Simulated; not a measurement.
Program: an electronic-structure code.

input.yaml

```yaml
crystal:
  lattice:
    - [5.0675, 0.0, 0.0]
    - [0.0, 6.424889, 0.0]
    - [-0.31281, 0.0, 8.3092]
  atoms:
    - { symbol: Li, position: [1.14256067, 0.4687125, 0.00071069] }
    - { symbol: Li, position: [0.42869369, 0.15295155, 0.21107118] }
    - { symbol: Li, position: [0.42308064, 0.91844596, 0.52754698] }
    - { symbol: Li, position: [0.62087203, 0.57211533, 0.77267636] }
    - { symbol: Li, position: [0.11186054, 0.89579155, 0.93369723] }
    - { symbol: Mg, position: [0.93312828, 0.73619019, 0.30197185] }
    - { symbol: Mg, position: [0.05000183, 0.30093056, 0.67435312] }
    - { symbol: P, position: [-0.01021085, 0.26963219, 0.35457468] }
    - { symbol: P, position: [0.97312024, 0.79640824, 0.6439143] }
    - { symbol: C, position: [0.47331057, 0.66804611, 0.14072709] }
    - { symbol: C, position: [0.5388999, 0.2362319, 0.86997741] }
    - { symbol: O, position: [0.58682028, 0.62193274, 0.00790108] }
    - { symbol: O, position: [0.23842911, 0.75572725, 0.13497874] }
    - { symbol: O, position: [0.85355585, 0.06169472, 0.27738723] }
    - { symbol: O, position: [1.04324804, 0.41606985, 0.20889113] }
    - { symbol: O, position: [0.57799414, 0.62371459, 0.27388873] }
    - { symbol: O, position: [0.26166083, 0.19069754, 0.42377794] }
    - { symbol: O, position: [0.81950325, 0.38174361, 0.4944633] }
    - { symbol: O, position: [0.16145516, 0.74430985, 0.50892794] }
    - { symbol: O, position: [0.68615666, 0.78148725, 0.59942547] }
    - { symbol: O, position: [0.38989755, 0.34518286, 0.77700271] }
    - { symbol: O, position: [0.07135509, 0.99952438, 0.73218021] }
    - { symbol: O, position: [0.03017288, 0.62810282, 0.78651631] }
    - { symbol: O, position: [0.79715755, 0.27395316, 0.86843971] }
    - { symbol: O, position: [0.44929697, 0.09163777, 0.96153168] }
total_charge: -1
basis:
  ecutwfc: 420.0
kpoints:
  mp_grid: { grid: [2, 2, 1] }
hamiltonian:
  xc: pbe
  dispersion: d3bj
scf:
  occupations: { method: fermi_dirac, width: 0.05 }
  lower_state_search: "off"
  max_iter: 95
md:
  timestep: 1
  n_steps: 25
  ensemble: nve
  temperature: 650.0
  initial_velocities: maxwell_boltzmann
  seed: 849737
  friction: 0.02
  temperature_schedule: [{ n_steps: 10, end_temperature: 100.0 }]
```

Launched with:

```bash
$ dft run input.yaml --threads 1 --pin off --max-ram 3072MiB --backend cpu --events-out ev --progress --plain --runs-dir out
```

**Question.** Does this input run?

**Answer.** The input was rejected before any iteration.

```
Error: invalid value for `md.friction`: only applies to ensemble: nvt_langevin or npt_langevin — drop it or switch ensemble
```

The PBE-D3(BJ) dynamics run behind this (25 atoms in its input) lasted 0.03 s of wall time on one thread of Arm Neoverse V1. The host was shared, so the time is rough. The program was a development build.
